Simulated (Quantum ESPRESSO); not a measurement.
# Mn2Ge (F-43m) in Quantum ESPRESSO: equation of state

Aim: energy against volume of Mn2Ge in PBEsol, for its equilibrium volume and stiffness.

Everything below comes from runs of Quantum ESPRESSO 7.5. Logs are shortened: lines on timing, memory, paths and dates and some standing lists are left out, and cuts for length are marked.

## (1) The crystal as given

It takes space group F-43m (No. 216, cubic). The conventional cell has a = 5.462 Å, b = 5.462 Å, c = 5.462 Å, α = 90.00°, β = 90.00°, γ = 90.00°. Ge (site symmetry -43m) is surrounded by 4 Mn at 2.37 Å. Around Mn (site symmetry -43m) lie 4 Mn at 2.37 Å. Mn (site symmetry -43m) has 4 Ge at 2.37 Å and 4 Mn at 2.37 Å as nearest neighbours.

The cell comes from a database or a generator and needn't be the stable form of this composition.

## (2) Single point, PBEsol, collinear spin, ferromagnetic start, 12.76 Å³/atom

File pw.in:

```
&CONTROL
  calculation = 'scf'
  prefix = 'pwscf'
  outdir = './tmp'
  pseudo_dir = './pseudo'
  tprnfor = .true.
  tstress = .true.
  disk_io = 'nowf'
/
&SYSTEM
  ibrav = 0
  nat = 3
  ntyp = 2
  ecutwfc = 45
  ecutrho = 360
  nbnd = 34
  occupations = 'smearing'
  smearing = 'fd'
  degauss = 0.00367493
  nspin = 2
  starting_magnetization(1) = 0
  starting_magnetization(2) = 0.2667
/
&ELECTRONS
  conv_thr = 6d-10
  electron_maxstep = 120
  mixing_beta = 0.3
/
ATOMIC_SPECIES
Ge    72.6300 ge_pbesol_v1.4.uspp.F.UPF
Mn    54.9380 mn_pbesol_v1.5.uspp.F.UPF
CELL_PARAMETERS angstrom
   0.0000000000    2.6752094999    2.6752094999
   2.6752094999    0.0000000000    2.6752094999
   2.6752094999    2.6752094999    0.0000000000
ATOMIC_POSITIONS crystal
Ge     0.7500000000    0.7500000000    0.7500000000
Mn     0.2500000000    0.2500000000    0.2500000000
Mn     0.0000000000    0.0000000000    0.0000000000
K_POINTS automatic
8 8 8 0 0 0
```

Potentials or basis: GBRV 1.5 PBEsol.

On the command line:

```console
$ OMP_NUM_THREADS=1 mpirun -n 2 pw.x -nk 2 -in pw.in > pw.out
```

pw.out:

```text
This program is part of the open-source Quantum ESPRESSO suite
     for quantum simulation of materials; please cite
[... 6 lines left out ...]
     using ibrav=0 with symmetry is DISCOURAGED, use correct ibrav instead

     K-points division:     npool     =       2
     Subspace diagonalization in iterative solution of the eigenvalue problem:
     a serial algorithm will be used

     G-vector sticks info
     --------------------
     sticks:   dense  smooth     PW     G-vecs:    dense   smooth      PW
     Sum        1273     637    199                29939    10489    1837

     Using Slab Decomposition

     bravais-lattice index     =            0
     lattice parameter (alat)  =       7.1494  a.u.
     unit-cell volume          =     258.4045 (a.u.)^3
     number of atoms/cell      =            3
     number of atomic types    =            2
     number of electrons       =        44.00
     number of Kohn-Sham states=           34
     kinetic-energy cutoff     =      45.0000  Ry
     charge density cutoff     =     360.0000  Ry
     scf convergence threshold =      6.0E-10
     mixing beta               =       0.3000
     number of iterations used =            8  plain     mixing
     Exchange-correlation= SLA  PW   PSX  PSC
                           (   1   4  10   8   0   0   0)

     celldm(1)=   7.149434  celldm(2)=   0.000000  celldm(3)=   0.000000
     celldm(4)=   0.000000  celldm(5)=   0.000000  celldm(6)=   0.000000

     crystal axes: (cart. coord. in units of alat)
               a(1) = (   0.000000   0.707107   0.707107 )
               a(2) = (   0.707107   0.000000   0.707107 )
               a(3) = (   0.707107   0.707107   0.000000 )

     reciprocal axes: (cart. coord. in units 2 pi/alat)
               b(1) = ( -0.707107  0.707107  0.707107 )
               b(2) = (  0.707107 -0.707107  0.707107 )
               b(3) = (  0.707107  0.707107 -0.707107 )

     PseudoPot. # 1 for Ge read from file:
     ge_pbesol_v1.4.uspp.F.UPF
     Pseudo is Ultrasoft + core correction, Zval = 14.0
     Generated by new atomic code, or converted to UPF format
     Using radial grid of  873 points,  6 beta functions with:
                l(1) =   0
                l(2) =   0
                l(3) =   1
                l(4) =   1
                l(5) =   2
                l(6) =   2
     Q(r) pseudized with  8 coefficients,  rinner =    1.400   1.400   1.400
                                                       1.400   1.400

     PseudoPot. # 2 for Mn read from file:
     mn_pbesol_v1.5.uspp.F.UPF
     Pseudo is Ultrasoft + core correction, Zval = 15.0
     Generated by new atomic code, or converted to UPF format
     Using radial grid of  859 points,  6 beta functions with:
                l(1) =   0
                l(2) =   0
[... 72 lines left out ...]

     iteration #  1     ecut=    45.00 Ry     beta= 0.30
     Davidson diagonalization with overlap
     ethr =  1.00E-02,  avg # of iterations =  4.4

     total energy              =    -634.93321796 Ry
     estimated scf accuracy    <       1.61570810 Ry
[... 254 lines left out ...]
     iteration # 27     ecut=    45.00 Ry     beta= 0.30
     Davidson diagonalization with overlap
     ethr =  5.13E-12,  avg # of iterations =  1.6

     Magnetic moment per site  (integrated on atomic sphere of radius R)
     atom   1 (R=0.253)  charge= 11.6290  magn= -0.0000
     atom   2 (R=0.253)  charge= 12.9898  magn= -0.0002
     atom   3 (R=0.253)  charge= 13.1844  magn=  0.0002

     End of self-consistent calculation

 ------ SPIN UP ------------

          k = 0.0000 0.0000 0.0000 (  1363 PWs)   bands (ev):

   -62.6328 -62.2072 -31.5928 -31.5928 -31.5928 -31.0980 -31.0980 -31.0980
    -7.5788  -7.5788  -7.5788  -7.5725  -7.5725   4.8483  13.4630  13.4630
    13.4630  13.8458  13.8458  15.1967  15.1967  15.1967  17.5491  17.5491
    21.7753  21.7753  21.7753  22.3109  25.6442  25.6442  25.6442  27.9783
    28.2275  28.2275
[... 203 lines left out ...]
   -62.6027 -62.2376 -31.6722 -31.6499 -31.5216 -31.1748 -31.0426 -31.0245
    -7.5810  -7.5797  -7.5747  -7.5672  -7.5630   7.4441  11.5294  12.1812
    13.0540  14.3504  14.6941  14.9360  15.2836  16.0618  16.3549  17.3443
    17.5459  17.9714  18.6793  23.6710  25.3816  26.8103  28.1823  30.1976
    30.3964  33.9757

          k =-0.7071 0.1768-0.0000 (  1302 PWs)   bands (ev):

   -62.6001 -62.2402 -31.6677 -31.6676 -31.5057 -31.1936 -31.0262 -31.0253
    -7.5885  -7.5752  -7.5732  -7.5686  -7.5624   7.5425  11.3396  12.9920
    13.6027  14.2149  14.5106  14.8384  15.1872  16.1203  16.2747  17.0039
    17.3464  17.5765  17.8383  22.6187  24.5485  28.6140  29.6478  31.8918
    33.2523  33.8589

          k =-0.7071 0.3536 0.0000 (  1316 PWs)   bands (ev):

   -62.6001 -62.2402 -31.6686 -31.6684 -31.5048 -31.1919 -31.0273 -31.0256
    -7.5817  -7.5798  -7.5756  -7.5665  -7.5627   7.6201  11.7313  12.3500
    13.1577  14.1989  14.7636  14.8423  14.8937  16.3654  16.5487  17.0061
    17.2353  17.6503  17.8456  25.0121  25.3478  26.1481  27.2812  32.2483
    32.7060  33.9678

 ------ SPIN DOWN ----------

          k = 0.0000 0.0000 0.0000 (  1363 PWs)   bands (ev):

   -62.6330 -62.2070 -31.5929 -31.5929 -31.5929 -31.0979 -31.0979 -31.0979
    -7.5788  -7.5788  -7.5788  -7.5725  -7.5725   4.8482  13.4630  13.4630
    13.4630  13.8458  13.8458  15.1965  15.1965  15.1965  17.5492  17.5492
    21.7753  21.7753  21.7753  22.3108  25.6441  25.6441  25.6441  27.9782
    28.2274  28.2274
[... 203 lines left out ...]
   -62.6028 -62.2374 -31.6723 -31.6500 -31.5218 -31.1746 -31.0425 -31.0244
    -7.5810  -7.5797  -7.5747  -7.5672  -7.5630   7.4440  11.5293  12.1811
    13.0540  14.3503  14.6940  14.9359  15.2836  16.0619  16.3549  17.3443
    17.5458  17.9714  18.6793  23.6710  25.3816  26.8102  28.1822  30.1976
    30.3963  33.9756

          k =-0.7071 0.1768-0.0000 (  1302 PWs)   bands (ev):

   -62.6002 -62.2400 -31.6678 -31.6677 -31.5059 -31.1934 -31.0261 -31.0252
    -7.5885  -7.5752  -7.5732  -7.5686  -7.5624   7.5424  11.3396  12.9919
    13.6026  14.2150  14.5106  14.8383  15.1871  16.1203  16.2746  17.0039
    17.3463  17.5764  17.8384  22.6187  24.5485  28.6139  29.6477  31.8917
    33.2522  33.8589

          k =-0.7071 0.3536 0.0000 (  1316 PWs)   bands (ev):

   -62.6002 -62.2400 -31.6686 -31.6685 -31.5049 -31.1917 -31.0272 -31.0255
    -7.5817  -7.5798  -7.5756  -7.5665  -7.5627   7.6200  11.7312  12.3499
    13.1576  14.1989  14.7635  14.8423  14.8936  16.3654  16.5486  17.0061
    17.2353  17.6502  17.8457  25.0120  25.3478  26.1480  27.2812  32.2482
    32.7059  33.9677

     the Fermi energy is    16.2866 ev

!    total energy              =    -635.32889727 Ry
     estimated scf accuracy    <          4.3E-10 Ry
     smearing contrib. (-TS)   =      -0.00116966 Ry
     internal energy E=F+TS    =    -635.32772760 Ry

     The total energy is F=E-TS. E is the sum of the following terms:
     one-electron contribution =    -299.92700581 Ry
     hartree contribution      =     182.21781216 Ry
     xc contribution           =    -110.41216162 Ry
     ewald contribution        =    -407.20637233 Ry

     total magnetization       =     0.00 Bohr mag/cell
     absolute magnetization    =     0.00 Bohr mag/cell

     convergence has been achieved in  27 iterations

     Forces acting on atoms (cartesian axes, Ry/au):

     atom    1 type  1   force =     0.00000000    0.00000000    0.00000000
     atom    2 type  2   force =    -0.00000000    0.00000000   -0.00000000
     atom    3 type  2   force =     0.00000000    0.00000000    0.00000000

     Total force =     0.000000     Total SCF correction =     0.000000

     Computing stress (Cartesian axis) and pressure

          total   stress  (Ry/bohr**3)                   (kbar)     P=       44.52
   0.00030264   0.00000000  -0.00000000           44.52        0.00       -0.00
  -0.00000000   0.00030264   0.00000000           -0.00       44.52        0.00
   0.00000000   0.00000000   0.00030264            0.00        0.00       44.52

=------------------------------------------------------------------------------=
   JOB DONE.
=------------------------------------------------------------------------------=
```

It took 44 s on 2 MPI ranks of Arm Neoverse V2, shared host; peak memory 0.26 GiB.

What came out:

```yaml
Free_energy: -8644.0900 eV
Pressure: 4.5 GPa
Band_gap_on_the_k_mesh: none (metal or under the smearing width)
Net_moment: 0.00 μB per cell
Absolute_moment: 0.00 μB per cell
Valence_electrons_inside_the_program's_atomic_spheres: Ge 11.63; Mn 12.99, 13.18
```

Caveat: the starting moments collapsed, and a magnetic state may lie lower.

## (3) Single point, PBEsol, collinear spin, ferromagnetic start, 13.04 Å³/atom

pw.in, as its differences from that of step 2:

```diff
@@ -32,5 +32,5 @@
 CELL_PARAMETERS angstrom
-   0.0000000000    2.6752094999    2.6752094999
-   2.6752094999    0.0000000000    2.6752094999
-   2.6752094999    2.6752094999    0.0000000000
+   0.0000000000    2.6940496241    2.6940496241
+   2.6940496241    0.0000000000    2.6940496241
+   2.6940496241    2.6940496241    0.0000000000
 ATOMIC_POSITIONS crystal
```

Potentials or basis: GBRV 1.5 PBEsol.

On the command line:

```console
$ OMP_NUM_THREADS=1 mpirun -n 2 pw.x -nk 2 -in pw.in > pw.out
```

Wall time 41 s (2 MPI ranks of Arm Neoverse V2, shared host); peak memory 0.26 GiB.

It converged, with:

| Item | Value |
| --- | --- |
| Free energy | -8644.1025 eV |
| Pressure | -0.1 GPa |
| Band gap on the k mesh | none (metal or under the smearing width) |
| Net moment | 0.00 μB per cell |
| Absolute moment | 0.00 μB per cell |
| Valence electrons inside the program's atomic spheres | Ge 11.65; Mn 13.01, 13.20 |

Caveat: the starting moments collapsed, and a magnetic state may lie lower.

[end of part 1 of 2]
